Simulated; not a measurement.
# SnBrCl3: single points with varied inputs, part 2 of 2

Gaussian basis; the settings change from run to run. Earlier steps stand in the parts before.

### 7 wB97M-V/def2-mTZVP

This run has multiplicity 3.

Contents of in.yaml:

```yaml
crystal:
  periodic: [false, false, false]
  atoms:
    - {symbol: Cl, position_ang: [-1.054446, -0.276404, 2.009132]}
    - {symbol: Sn, position_ang: [0.008686, -0.029300, -0.004906]}
    - {symbol: Cl, position_ang: [2.081534, -0.995272, 0.128849]}
    - {symbol: Cl, position_ang: [-1.206958, -1.106056, -1.620609]}
    - {symbol: Br, position_ang: [0.221082, 2.333333, -0.553766]}
basis:
  gaussian: {orbitals: def2-mTZVP}
magnetization: {spin_polarized: true, initial_magnetization: 2}
hamiltonian: {xc: {name: wB97M-V}}
output: {forces: true}
```

Command:

```console
$ dft run in.yaml --threads 4 --pin off --events-out ev --progress --plain --max-ram 10444MiB
```

Output:

```text
Functional definition: wB97M-V
  name "wB97M-V"
  cite "Mardirossian & Head-Gordon, J. Chem. Phys. 144, 214110 (2016) doi:10.1063/1.4952647"
  cite "Becke, J. Chem. Phys. 107, 8554 (1997) doi:10.1063/1.475007"
  cite "Vydrov & Van Voorhis, J. Chem. Phys. 133, 244103 (2010) doi:10.1063/1.3521275"
  # Of w^i u^j: cxij and so on, Table III.
  parameter omega = 0.3/bohr
  parameter cx = 0.15
  parameter cx01 = 1.007
  parameter cx10 = 0.259
  parameter css00 = 0.443
  parameter css04 = -1.437
  parameter css10 = -4.535
  parameter css20 = -3.390
  parameter css43 = 4.278
  parameter cos00 = 1.000
  parameter cos10 = 1.358
  parameter cos20 = 2.924
  parameter cos21 = -8.812
  parameter cos60 = -1.390
  parameter cos61 = 9.142
  parameter b = 6.0
  parameter c = 0.01
  gx(w, u) = 1 - cx + cx01*u + cx10*w
  gss(w, u) = css00 + css04*u^4 + css10*w + css20*w^2 + css43*w^4*u^3
  gos(w, u) = cos00 + cos10*w + (cos20 + cos21*u)*w^2 + (cos60 + cos61*u)*w^6
  exchange = spin_sum(e_x_unif_sr(omega)*gx(b97_w, b97_u_x)) + cx*exact_x_sr(omega) + exact_x_lr(omega)
  correlation = spin_sum(e_c_pw_mod_same_spin*gss(b97_w, b97_u_same))
      + integral(e_c_pw_mod_opposite_spin*gos(b97_w_opposite, b97_u_opposite)) + vv10(b, c)
1304 factors; integrals over basis functions are off by at most 4.2e-4 eV
318 factors; integrals over basis functions are off by at most 4.8e-6 eV
mean field evaluation 1: about -113437.2701 eV, gradient 1.9e1 eV
mean field evaluation 2: about -113437.4028 eV, gradient 2.1e1 eV
mean field evaluation 4: about -113439.5216 eV, gradient 1.1e0 eV
mean field evaluation 8: about -113439.6457 eV, gradient 2.4e-1 eV
mean field evaluation 16: about -113439.6531 eV, gradient 1.2e-2 eV
mean field evaluation 32: about -113439.6531 eV, gradient 5.0e-5 eV
mean field evaluation 64: about -113439.6531 eV, gradient 1.7e-4 eV
mean field -113439.65312476 eV, -4168.8303601763 hartree, gradient 1.6e-10 eV, S^2 2.006568; 5 other end points of the search recorded, 0 dependent functions left out
the calculation of the forces begins
reference -113439.65317447 eV, -4168.8303620031 hartree; 55, 53 occupied and 83, 85 virtual orbitals, 1304 factors
Total energy: -113439.65317447 eV, -4168.8303620031 hartree
Atom 0 at    -1.054446    -0.276404     2.009132 Å, force    -0.900372    -0.155779     1.702313 eV/Å
Atom 1 at     0.008686    -0.029300    -0.004906 Å, force    -0.228591    -3.583505     0.656612 eV/Å
Atom 2 at     2.081534    -0.995272     0.128849 Å, force     1.617011    -0.809803     0.095103 eV/Å
Atom 3 at    -1.206958    -1.106056    -1.620609 Å, force    -0.937707    -0.895868    -1.263992 eV/Å
Atom 4 at     0.221082     2.333333    -0.553766 Å, force     0.449659     5.444956    -1.190036 eV/Å
Dipole moment:     0.077189     1.072466    -0.213009 e Å
```

It took 5.9 min on 4 threads of Arm Neoverse V2, shared host; peak memory 1.4 GiB.

Largest force 5.592 eV/Å, dipole 5.26 D, ⟨S²⟩ 2.007.

### 8 PBE-QIDH/def2-TZVPP


Contents of in.yaml:

```yaml
crystal:
  periodic: [false, false, false]
  atoms:
    - {symbol: Cl, position_ang: [-0.897906, -0.492287, 2.148360]}
    - {symbol: Sn, position_ang: [-0.437956, -0.176112, 0.309567]}
    - {symbol: Cl, position_ang: [2.352392, -0.938526, 0.192401]}
    - {symbol: Cl, position_ang: [-1.344165, -1.154906, -1.426873]}
    - {symbol: Br, position_ang: [0.317662, 2.363122, -0.460124]}
basis:
  gaussian: {orbitals: def2-TZVPP}
total_charge: 1
magnetization: {spin_polarized: true, initial_magnetization: 1}
hamiltonian: {xc: {name: PBE-QIDH}}
output: {forces: true}
```

The command is unchanged.

Output:

```text
Functional definition: PBE-QIDH
  name "PBE-QIDH"
  cite "Brémond, Sancho-García, Pérez-Jiménez & Adamo, J. Chem. Phys. 141, 031101 (2014) doi:10.1063/1.4890314"
  cite "Perdew, Burke & Ernzerhof, Phys. Rev. Lett. 77, 3865 (1996) doi:10.1103/PhysRevLett.77.3865"
  parameter a = 3^(-1/3)
  parameter c = 1/3
  exchange = (1 - a)*pbe_x + a*exact_x
  correlation = (1 - c)*pbe_c + c*(mp2_os + mp2_ss)
1544 factors; integrals over basis functions are off by at most 7.0e-4 eV
mean field evaluation 1: about -113382.0529 eV, gradient 2.3e1 eV
mean field evaluation 2: about -113382.2568 eV, gradient 2.3e1 eV
mean field evaluation 4: about -113385.3345 eV, gradient 5.7e0 eV
mean field evaluation 8: about -113385.6773 eV, gradient 1.3e0 eV
mean field evaluation 16: about -113386.2517 eV, gradient 6.6e-3 eV
mean field evaluation 32: about -113386.2489 eV, gradient 1.2e-1 eV
mean field evaluation 64: about -113386.2497 eV, gradient 2.8e-1 eV
mean field -113386.25168549 eV, -4166.8678934801 hartree, gradient 2.4e-6 eV, S^2 0.758471; 6 other end points of the search recorded, 0 dependent functions left out
28 core orbitals not correlated: weight in the atoms' cores, before any rotation towards them, 1.000 or more for the frozen orbitals, at most 0.000 for the correlated occupied ones
reference -113386.25169806 eV, -4166.8678939420 hartree; 26, 25 occupied and 170, 171 virtual orbitals, 1544 factors
second order -33.66539549 eV of doubles, -0.00000000 eV of singles
the calculation of the forces begins
Total energy: -113397.47349656 eV, -4167.2802874304 hartree
Atom 0 at    -0.897906    -0.492287     2.148360 Å, force    -2.777677    -2.106888    11.556722 eV/Å
Atom 1 at    -0.437956    -0.176112     0.309567 Å, force     4.269562     5.225622   -11.853129 eV/Å
Atom 2 at     2.352392    -0.938526     0.192401 Å, force    -0.635036     0.221224    -0.016349 eV/Å
Atom 3 at    -1.344165    -1.154906    -1.426873 Å, force    -0.220350    -0.541106    -0.580189 eV/Å
Atom 4 at     0.317662     2.363122    -0.460124 Å, force    -0.636499    -2.798851     0.892944 eV/Å
Dipole moment:     0.113202    -0.727293     0.411241 e Å
```

Wall time 59 s (4 threads of Arm Neoverse V2, shared host); peak memory 1.2 GiB.

Largest force 13.639 eV/Å, ⟨S²⟩ 0.758.

### 9 B2PLYP/def2-mTZVPP

Contents of in.yaml:

```yaml
crystal:
  periodic: [false, false, false]
  atoms:
    - {symbol: Cl, position_ang: [-1.054446, -0.276404, 2.009132]}
    - {symbol: Sn, position_ang: [0.008686, -0.029300, -0.004906]}
    - {symbol: Cl, position_ang: [2.081534, -0.995272, 0.128849]}
    - {symbol: Cl, position_ang: [-1.206958, -1.106056, -1.620609]}
    - {symbol: Br, position_ang: [0.221082, 2.333333, -0.553766]}
basis:
  gaussian: {orbitals: def2-mTZVPP}
hamiltonian: {xc: {name: B2PLYP}}
```

Launched as before.

Output:

```text
Functional definition: B2PLYP
  name "B2PLYP"
  cite "Grimme, J. Chem. Phys. 124, 034108 (2006) doi:10.1063/1.2148954"
  cite "Becke, Phys. Rev. A 38, 3098 (1988) doi:10.1103/PhysRevA.38.3098"
  cite "Lee, Yang & Parr, Phys. Rev. B 37, 785 (1988) doi:10.1103/PhysRevB.37.785"
  parameter a = 0.53
  parameter c = 0.27
  exchange = (1 - a)*b88_x + a*exact_x
  correlation = (1 - c)*lyp_c + c*(mp2_os + mp2_ss)
1472 factors; integrals over basis functions are off by at most 2.2e-4 eV
mean field evaluation 1: about -113413.1480 eV, gradient 2.4e1 eV
mean field evaluation 2: about -113413.1918 eV, gradient 2.4e1 eV
mean field evaluation 4: about -113414.7101 eV, gradient 1.6e0 eV
mean field evaluation 8: about -113414.7189 eV, gradient 1.6e-1 eV
mean field evaluation 16: about -113414.7190 eV, gradient 7.7e-6 eV
mean field -113414.71896403 eV, -4167.9140466704 hartree, gradient 7.9e-6 eV, S^2 0.000000; 0 other end points of the search recorded, 0 dependent functions left out
28 core orbitals not correlated: weight in the atoms' cores, before any rotation towards them, 1.000 or more for the frozen orbitals, at most 0.000 for the correlated occupied ones
reference -113414.71914982 eV, -4167.9140534982 hartree; 26, 26 occupied and 99, 99 virtual orbitals, 1472 factors
second order -27.61133170 eV of doubles, -0.00000000 eV of singles
Total energy: -113422.17420938 eV, -4168.1880218837 hartree
```

Run time: 3.2 s. Hardware: 4 threads of Arm Neoverse V2, shared host; peak memory 0.49 GiB.

### 10 B97M-V/def2-TZVPP

Set apart from the defaults: coordinates scaled by 0.96.

Contents of in.yaml:

```yaml
crystal:
  periodic: [false, false, false]
  atoms:
    - {symbol: Cl, position_ang: [-1.012268, -0.265348, 1.928767]}
    - {symbol: Sn, position_ang: [0.008339, -0.028128, -0.004710]}
    - {symbol: Cl, position_ang: [1.998273, -0.955462, 0.123695]}
    - {symbol: Cl, position_ang: [-1.158679, -1.061814, -1.555785]}
    - {symbol: Br, position_ang: [0.212239, 2.240000, -0.531615]}
basis:
  gaussian: {orbitals: def2-TZVPP}
hamiltonian: {xc: {name: B97M-V}}
```

Same command.

Output:

```text
Functional definition: B97M-V
  name "B97M-V"
  cite "Mardirossian & Head-Gordon, J. Chem. Phys. 142, 074111 (2015) doi:10.1063/1.4907719"
  cite "Becke, J. Chem. Phys. 107, 8554 (1997) doi:10.1063/1.475007"
  cite "Vydrov & Van Voorhis, J. Chem. Phys. 133, 244103 (2010) doi:10.1063/1.3521275"
  # Of w^i u^j: cxij and so on, Table III.
  parameter cx00 = 1.000
  parameter cx01 = 1.308
  parameter cx02 = 1.901
  parameter cx10 = 0.416
  parameter cx11 = 3.070
  parameter css00 = 1.000
  parameter css02 = -1.855
  parameter css10 = -5.668
  parameter css32 = -20.497
  parameter css42 = -20.364
  parameter cos00 = 1.000
  parameter cos01 = 1.573
  parameter cos03 = -6.298
  parameter cos10 = 2.535
  parameter cos32 = -6.427
  parameter b = 6.0
  parameter c = 0.01
  gx(w, u) = cx00 + cx01*u + cx02*u^2 + (cx10 + cx11*u)*w
  gss(w, u) = css00 + css02*u^2 + css10*w + (css32*w^3 + css42*w^4)*u^2
  gos(w, u) = cos00 + cos01*u + cos03*u^3 + cos10*w + cos32*w^3*u^2
  exchange = spin_sum(e_x_unif_s*gx(b97_w, b97_u_x))
  correlation = spin_sum(e_c_pw_mod_same_spin*gss(b97_w, b97_u_same))
      + integral(e_c_pw_mod_opposite_spin*gos(b97_w_opposite, b97_u_opposite)) + vv10(b, c)
1646 factors; their error is unknown
mean field evaluation 1: about -113428.1434 eV, gradient 2.5e1 eV
mean field evaluation 2: about -113427.6801 eV, gradient 3.1e1 eV
mean field evaluation 4: about -113429.5916 eV, gradient 1.4e0 eV
mean field evaluation 8: about -113429.6037 eV, gradient 2.3e-2 eV
mean field evaluation 16: about -113429.5565 eV, gradient 8.3e-5 eV
mean field -113429.55648159 eV, -4168.4593153834 hartree, gradient 8.3e-5 eV, S^2 0.000000; 0 other end points of the search recorded, 0 dependent functions left out
reference -113429.55654114 eV, -4168.4593175722 hartree; 54, 54 occupied and 170, 170 virtual orbitals, 1646 factors
Total energy: -113429.55654114 eV, -4168.4593175722 hartree
```

Run time: 7 s. Hardware: 4 threads of Arm Neoverse V2, shared host; peak memory 0.47 GiB.

### 11 All runs side by side

```
              level  charge  multiplicity               geometry  functions  energy (eV)     time
   BHLYP/def2-TZVPP       0             1                relaxed        224  -113450.364      4 s
    RPA/def2-mTZVPP       0             1                relaxed        153  -113352.441    4.2 s
      B97/def2-SVPD       1             2                relaxed        154  -113411.821     50 s
    B3LYP5/def2-SVP       0             1                relaxed        112  -113422.354    2.9 s
       wPBEh/STO-3G       0             1  relaxed, point charge         72  -268746.034    1.1 s
 wB97M-V/def2-mTZVP       0             3                relaxed        138  -113439.653  5.9 min
PBE-QIDH/def2-TZVPP       1             2                 shaken        224  -113397.473     59 s
 B2PLYP/def2-mTZVPP       0             1                relaxed        153  -113422.174    3.2 s
  B97M-V/def2-TZVPP       0             1                 scaled        224  -113429.557      7 s
```

### 12 Outcome

What follows sums up all 2 parts.

| quantity | value |
| --- | --- |
| runs | 9 |
| quickest | wPBEh/STO-3G, 1.1 s |
| slowest | wB97M-V/def2-mTZVP, 5.9 min |
| spread of total energies, same state and geometry | 97.9 eV |
| dipole, same state and geometry | 0.47 to 0.52 D |

wB97M-V/def2-mTZVP took 307 times as long as wPBEh/STO-3G. The jobs differ in tasks and options as well as level. At the PBE0-D4/def2-TZVP geometry and in the same state, runs without warnings or point charges leave forces up to 0.88 eV/Å (B3LYP5/def2-SVP).
